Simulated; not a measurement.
# CH₇InN₂O: single points with varied inputs

How do the results and run time of CH₇InN₂O respond when the settings are drawn wide?

Computed with an electronic-structure code, Gaussian basis. Level: the settings change from run to run.

1 further run of the same task is left out (for a known fault of the program).

### 1 The relaxed structure

An earlier PBE0-D4 in a triple-zeta def2 set relaxation fixed the geometry. In takes a core potential in def2 sets; no spin-orbit term is included.

SMILES `C[O][In]([NH2])[NH2]`, 12 atoms, charge 0, spin multiplicity 1.

Atoms are counted from 1 here; the program's logs count them from 0.

Bond lengths: C1–O2 1.399 Å, C1–H6 1.100 Å, C1–H7 1.101 Å, C1–H8 1.096 Å, O2–In3 1.990 Å, In3–N4 2.019 Å, In3–N5 2.012 Å, N4–H9 1.010 Å, N4–H10 1.011 Å, N5–H11 1.010 Å, N5–H12 1.011 Å. Angles: O2–C1–H6 113.1°, O2–C1–H7 112.9°, O2–C1–H8 108.9°, H6–C1–H7 107.4°, H6–C1–H8 107.2°, H7–C1–H8 107.0°, C1–O2–In3 121.7°, O2–In3–N4 115.9°, O2–In3–N5 113.9°, N4–In3–N5 129.0°, In3–N4–H9 116.9°, In3–N4–H10 115.0°, H9–N4–H10 108.6°, In3–N5–H11 116.5°, In3–N5–H12 114.1°, H11–N5–H12 108.7°.

### 2 B97/def2-TZVP

File in.yaml:

```yaml
crystal:
  periodic: [false, false, false]
  atoms:
    - {symbol: C, position_ang: [-1.823631, 0.718162, 1.001834]}
    - {symbol: O, position_ang: [-1.369905, -0.337870, 0.204322]}
    - {symbol: In, position_ang: [0.522455, -0.453312, -0.401181]}
    - {symbol: N, position_ang: [1.768395, 0.963249, 0.319414]}
    - {symbol: N, position_ang: [0.971972, -2.170677, -1.348994]}
    - {symbol: H, position_ang: [-1.271049, 0.811986, 1.948439]}
    - {symbol: H, position_ang: [-1.771951, 1.692829, 0.492490]}
    - {symbol: H, position_ang: [-2.875789, 0.544478, 1.256544]}
    - {symbol: H, position_ang: [2.613807, 1.137791, -0.204973]}
    - {symbol: H, position_ang: [1.331497, 1.849353, 0.531899]}
    - {symbol: H, position_ang: [1.726161, -2.131835, -2.019740]}
    - {symbol: H, position_ang: [0.178047, -2.624145, -1.780053]}
basis:
  gaussian: {orbitals: def2-TZVP}
hamiltonian: {xc: {name: B97}}
output: {forces: true}
```

Launch:

```console
dft run in.yaml --threads 4 --pin off --events-out ev --progress --plain --max-ram 10444MiB
```

The log of the run:

```text
Functional definition: B97
  name "B97"
  cite "Becke, J. Chem. Phys. 107, 8554 (1997) doi:10.1063/1.475007"
  parameter cx = 0.1943
  parameter cx0 = 0.8094
  parameter cx1 = 0.5073
  parameter cx2 = 0.7481
  parameter css0 = 0.1737
  parameter css1 = 2.3487
  parameter css2 = -2.4868
  parameter cos0 = 0.9454
  parameter cos1 = 0.7471
  parameter cos2 = -4.5961
  exchange = spin_sum(e_x_unif_s*poly(b97_u_x, cx0, cx1, cx2)) + cx*exact_x
  correlation = spin_sum(e_c_pw_same_spin*poly(b97_u_same, css0, css1, css2))
      + integral(e_c_pw_opposite_spin*poly(b97_u_opposite, cos0, cos1, cos2))
1414 factors; their error is unknown
mean field evaluation 1: about -11331.6295 eV, gradient 1.1e2 eV
mean field evaluation 2: about -11281.3310 eV, gradient 1.8e2 eV
mean field evaluation 4: about -11352.9999 eV, gradient 1.7e1 eV
mean field evaluation 8: about -11353.4942 eV, gradient 2.8e-1 eV
mean field evaluation 16: about -11353.5193 eV, gradient 2.6e-4 eV
mean field -11353.51927683 eV, -417.2341377316 hartree, gradient 3.1e-5 eV, S^2 0.000000; 0 other end points of the search recorded, 0 dependent functions left out
the calculation of the forces begins
reference -11353.51931630 eV, -417.2341391824 hartree; 28, 28 occupied and 188, 188 virtual orbitals, 1414 factors
Total energy: -11353.51931630 eV, -417.2341391824 hartree
Atom 0 at    -1.823631     0.718162     1.001834 Å, force    -0.106307     0.164637     0.137682 eV/Å
Atom 1 at    -1.369905    -0.337870     0.204322 Å, force    -0.169422    -0.200152    -0.070083 eV/Å
Atom 2 at     0.522455    -0.453312    -0.401181 Å, force     0.048376     0.022710    -0.093594 eV/Å
Atom 3 at     1.768395     0.963249     0.319414 Å, force     0.144692     0.081684     0.146417 eV/Å
Atom 4 at     0.971972    -2.170677    -1.348994 Å, force     0.068827    -0.210324    -0.006343 eV/Å
Atom 5 at    -1.271049     0.811986     1.948439 Å, force     0.020990     0.011205     0.055726 eV/Å
Atom 6 at    -1.771951     1.692829     0.492490 Å, force    -0.003133     0.058776    -0.022178 eV/Å
Atom 7 at    -2.875789     0.544478     1.256544 Å, force    -0.058480    -0.003816     0.017310 eV/Å
Atom 8 at     2.613807     1.137791    -0.204973 Å, force     0.085942     0.029379    -0.052322 eV/Å
Atom 9 at     1.331497     1.849353     0.531899 Å, force    -0.029666     0.095051     0.015004 eV/Å
Atom 10 at     1.726161    -2.131835    -2.019740 Å, force     0.069400    -0.001498    -0.074959 eV/Å
Atom 11 at     0.178047    -2.624145    -1.780053 Å, force    -0.071219    -0.047653    -0.052660 eV/Å
Dipole moment:     0.280444     0.301157    -0.388050 e Å
```

It took 8 s on 4 threads of Arm Neoverse V1, shared host; peak memory 0.64 GiB.

Largest force 0.271 eV/Å, dipole 2.72 D.

### 3 wPBEh/def2-SVP

Set apart from the defaults: coordinates scaled by 1.05, finite nuclei, relativity set to scalar.

File in.yaml:

```yaml
crystal:
  periodic: [false, false, false]
  atoms:
    - {symbol: C, position_ang: [-1.914812, 0.754070, 1.051925]}
    - {symbol: O, position_ang: [-1.438400, -0.354764, 0.214538]}
    - {symbol: In, position_ang: [0.548578, -0.475977, -0.421240]}
    - {symbol: N, position_ang: [1.856814, 1.011412, 0.335384]}
    - {symbol: N, position_ang: [1.020571, -2.279210, -1.416444]}
    - {symbol: H, position_ang: [-1.334601, 0.852586, 2.045861]}
    - {symbol: H, position_ang: [-1.860548, 1.777470, 0.517115]}
    - {symbol: H, position_ang: [-3.019578, 0.571702, 1.319371]}
    - {symbol: H, position_ang: [2.744498, 1.194680, -0.215221]}
    - {symbol: H, position_ang: [1.398072, 1.941821, 0.558493]}
    - {symbol: H, position_ang: [1.812469, -2.238426, -2.120727]}
    - {symbol: H, position_ang: [0.186949, -2.755352, -1.869056]}
basis:
  gaussian: {orbitals: def2-SVP, nuclear_model: gaussian}
hamiltonian: {xc: {name: wPBEh}, pseudopotentials: {relativity: scalar}}
```

The command is unchanged.

The log of the run:

```text
Functional definition: wPBEh
  name "wPBEh"
  cite "Heyd, Scuseria & Ernzerhof, J. Chem. Phys. 118, 8207 (2003) doi:10.1063/1.1564060"
  cite "Krukau, Vydrov, Izmaylov & Scuseria, J. Chem. Phys. 125, 224106 (2006) doi:10.1063/1.2404663"
  cite "Heyd & Scuseria, J. Chem. Phys. 120, 7274 (2004) doi:10.1063/1.1668634"
  cite "Ernzerhof & Perdew, J. Chem. Phys. 109, 3313 (1998) doi:10.1063/1.476928"
  cite "Perdew, Burke & Ernzerhof, Phys. Rev. Lett. 77, 3865 (1996) doi:10.1103/PhysRevLett.77.3865"
  parent pbe
  parameter a = 0.25
  parameter omega = 0.11/bohr
  exchange = wpbe_x - a*pbe_x_sr(omega) + a*exact_x_sr(omega)
  correlation = pbe_c
1418 factors; their error is unknown
106 factors; integrals over basis functions are off by at most 3.2e-7 eV
mean field evaluation 1: about -11326.6765 eV, gradient 8.7e1 eV
mean field evaluation 2: about -11283.2226 eV, gradient 1.5e2 eV
mean field evaluation 4: about -11342.7002 eV, gradient 1.5e1 eV
mean field evaluation 8: about -11343.1508 eV, gradient 2.0e-1 eV
mean field evaluation 16: about -11343.2478 eV, gradient 1.7e-4 eV
mean field -11343.24784724 eV, -416.8566696565 hartree, gradient 5.4e-5 eV, S^2 0.000000; 0 other end points of the search recorded, 0 dependent functions left out
reference -11343.24789689 eV, -416.8566714812 hartree; 28, 28 occupied and 89, 89 virtual orbitals, 1418 factors
Total energy: -11343.24789689 eV, -416.8566714812 hartree
Relativity: scalar
```

Wall time 1.5 s (4 threads of Arm Neoverse V1, shared host).

### 4 LC-wPBE/def2-TZVPD

This run has atoms shaken by 0.08 Å, a point charge of -1.00 e beside it.

File in.yaml:

```yaml
crystal:
  periodic: [false, false, false]
  atoms:
    - {symbol: C, position_ang: [-1.937732, 0.476973, 1.049971]}
    - {symbol: O, position_ang: [-1.385725, -0.343001, 0.286291]}
    - {symbol: In, position_ang: [0.431972, -0.455595, -0.514307]}
    - {symbol: N, position_ang: [1.655389, 0.947030, 0.286275]}
    - {symbol: N, position_ang: [0.885093, -2.217216, -1.274283]}
    - {symbol: H, position_ang: [-1.279536, 0.796501, 1.941285]}
    - {symbol: H, position_ang: [-1.824508, 1.740706, 0.620942]}
    - {symbol: H, position_ang: [-2.749335, 0.799798, 1.354656]}
    - {symbol: H, position_ang: [2.566774, 1.249908, -0.183361]}
    - {symbol: H, position_ang: [1.392516, 1.853390, 0.583532]}
    - {symbol: H, position_ang: [1.849387, -2.074041, -2.138826]}
    - {symbol: H, position_ang: [0.303730, -2.592047, -1.793893]}
basis:
  gaussian: {orbitals: def2-TZVPD, point_charges: [{charge: -1.00, position_ang: [5.551, -0.310, -0.584]}]}
hamiltonian: {xc: {name: LC-wPBE}}
```

The command is unchanged.

The log of the run:

```text
Functional definition: LC-wPBE
  name "LC-wPBE"
  cite "Vydrov & Scuseria, J. Chem. Phys. 125, 234109 (2006) doi:10.1063/1.2409292"
  cite "Heyd & Scuseria, J. Chem. Phys. 120, 7274 (2004) doi:10.1063/1.1668634"
  cite "Ernzerhof & Perdew, J. Chem. Phys. 109, 3313 (1998) doi:10.1063/1.476928"
  cite "Perdew, Burke & Ernzerhof, Phys. Rev. Lett. 77, 3865 (1996) doi:10.1103/PhysRevLett.77.3865"
  parent pbe
  parameter omega = 0.4/bohr
  exchange = pbe_x_sr(omega) + exact_x_lr(omega)
  correlation = pbe_c
1504 factors; their error is unknown
717 factors; integrals over basis functions are off by at most 2.1e-5 eV
mean field evaluation 1: about -11334.2818 eV, gradient 8.6e1 eV
mean field evaluation 2: about -11331.4301 eV, gradient 9.5e1 eV
mean field evaluation 4: about -11347.7815 eV, gradient 3.9e0 eV
mean field evaluation 8: about -11347.8047 eV, gradient 7.1e-2 eV
mean field evaluation 16: about -11347.7723 eV, gradient 3.6e-4 eV
mean field -11347.77231088 eV, -417.0229406286 hartree, gradient 4.0e-5 eV, S^2 0.000000; 0 other end points of the search recorded, 0 dependent functions left out
reference -11347.77231089 eV, -417.0229406290 hartree; 28, 28 occupied and 242, 242 virtual orbitals, 1504 factors
Total energy: -11347.77231089 eV, -417.0229406290 hartree
```

It took 4.1 s on 4 threads of Arm Neoverse V1, shared host; peak memory 0.66 GiB.

### 5 CAM-B3LYP/def2-TZVPD

This run has coordinates scaled by 1.05, D3(BJ) dispersion, high accuracy.

File in.yaml:

```yaml
crystal:
  periodic: [false, false, false]
  atoms:
    - {symbol: C, position_ang: [-1.914812, 0.754070, 1.051925]}
    - {symbol: O, position_ang: [-1.438400, -0.354764, 0.214538]}
    - {symbol: In, position_ang: [0.548578, -0.475977, -0.421240]}
    - {symbol: N, position_ang: [1.856814, 1.011412, 0.335384]}
    - {symbol: N, position_ang: [1.020571, -2.279210, -1.416444]}
    - {symbol: H, position_ang: [-1.334601, 0.852586, 2.045861]}
    - {symbol: H, position_ang: [-1.860548, 1.777470, 0.517115]}
    - {symbol: H, position_ang: [-3.019578, 0.571702, 1.319371]}
    - {symbol: H, position_ang: [2.744498, 1.194680, -0.215221]}
    - {symbol: H, position_ang: [1.398072, 1.941821, 0.558493]}
    - {symbol: H, position_ang: [1.812469, -2.238426, -2.120727]}
    - {symbol: H, position_ang: [0.186949, -2.755352, -1.869056]}
basis:
  gaussian: {orbitals: def2-TZVPD}
hamiltonian: {xc: {name: CAM-B3LYP}, dispersion: d3bj}
accuracy: high
output: {forces: true}
```

Same command.

The log of the run:

```text
Functional definition: CAM-B3LYP
  name "CAM-B3LYP"
  cite "Yanai, Tew & Handy, Chem. Phys. Lett. 393, 51 (2004) doi:10.1016/j.cplett.2004.06.011"
  cite "Iikura, Tsuneda, Yanai & Hirao, J. Chem. Phys. 115, 3540 (2001) doi:10.1063/1.1383587"
  cite "Becke, Phys. Rev. A 38, 3098 (1988) doi:10.1103/PhysRevA.38.3098"
  cite "Lee, Yang & Parr, Phys. Rev. B 37, 785 (1988) doi:10.1103/PhysRevB.37.785"
  cite "Vosko, Wilk & Nusair, Can. J. Phys. 58, 1200 (1980) doi:10.1139/p80-159"
  parameter alpha = 0.19
  parameter beta = 0.46
  parameter omega = 0.33/bohr
  parameter ac = 0.81
  # Exact exchange under (alpha + beta erf(omega r))/r, Becke's under what is left of 1/r.
  exchange = (1 - alpha - beta)*b88_x + beta*b88_x_sr(omega) + alpha*exact_x + beta*exact_x_lr(omega)
  correlation = (1 - ac)*vwn5_c + ac*lyp_c
4780 factors; integrals over basis functions are off by at most 2.6e-8 eV
888 factors; integrals over basis functions are off by at most 1.5e-9 eV
mean field evaluation 1: about -11335.1231 eV, gradient 9.2e1 eV
mean field evaluation 2: about -11313.8818 eV, gradient 1.3e2 eV
mean field evaluation 4: about -11351.0233 eV, gradient 9.7e0 eV
mean field evaluation 8: about -11351.2798 eV, gradient 6.0e-1 eV
mean field evaluation 16: about -11351.2806 eV, gradient 4.2e-4 eV
mean field -11351.28062911 eV, -417.1518689454 hartree, gradient 5.1e-8 eV, S^2 0.000000; 0 other end points of the search recorded, 0 dependent functions left out
the calculation of the forces begins
reference -11351.28065519 eV, -417.1518699040 hartree; 28, 28 occupied and 242, 242 virtual orbitals, 4780 factors
Total energy: -11351.45394975 eV, -417.1582383615 hartree
Atom 0 at    -1.914812     0.754070     1.051925 Å, force     0.014359     0.070132     0.042457 eV/Å
Atom 1 at    -1.438400    -0.354764     0.214538 Å, force     0.697548     1.409757     0.704430 eV/Å
Atom 2 at     0.548578    -0.475977    -0.421240 Å, force    -0.290887     0.003460     0.232002 eV/Å
Atom 3 at     1.856814     1.011412     0.335384 Å, force    -0.071050     0.793516    -0.896834 eV/Å
Atom 4 at     1.020571    -2.279210    -1.416444 Å, force    -0.318678     0.372176    -1.117320 eV/Å
Atom 5 at    -1.334601     0.852586     2.045861 Å, force    -0.785338    -0.236254    -1.499881 eV/Å
Atom 6 at    -1.860548     1.777470     0.517115 Å, force    -0.027480    -1.561453     0.690302 eV/Å
Atom 7 at    -3.019578     0.571702     1.319371 Å, force     1.660081     0.132112    -0.486254 eV/Å
Atom 8 at     2.744498     1.194680    -0.215221 Å, force    -1.672831    -0.290649     0.902667 eV/Å
Atom 9 at     1.398072     1.941821     0.558493 Å, force     0.801523    -1.673268    -0.523485 eV/Å
Atom 10 at     1.812469    -2.238426    -2.120727 Å, force    -1.498579     0.018038     1.205352 eV/Å
Atom 11 at     0.186949    -2.755352    -1.869056 Å, force     1.491331     0.962434     0.746563 eV/Å
Dipole moment:     0.285442     0.320264    -0.367797 e Å
```

It took 31 s on 4 threads of Arm Neoverse V1, shared host; peak memory 2.7 GiB.

Largest force 1.928 eV/Å, dipole 2.71 D.

(Part 1 of 2 ends here.)
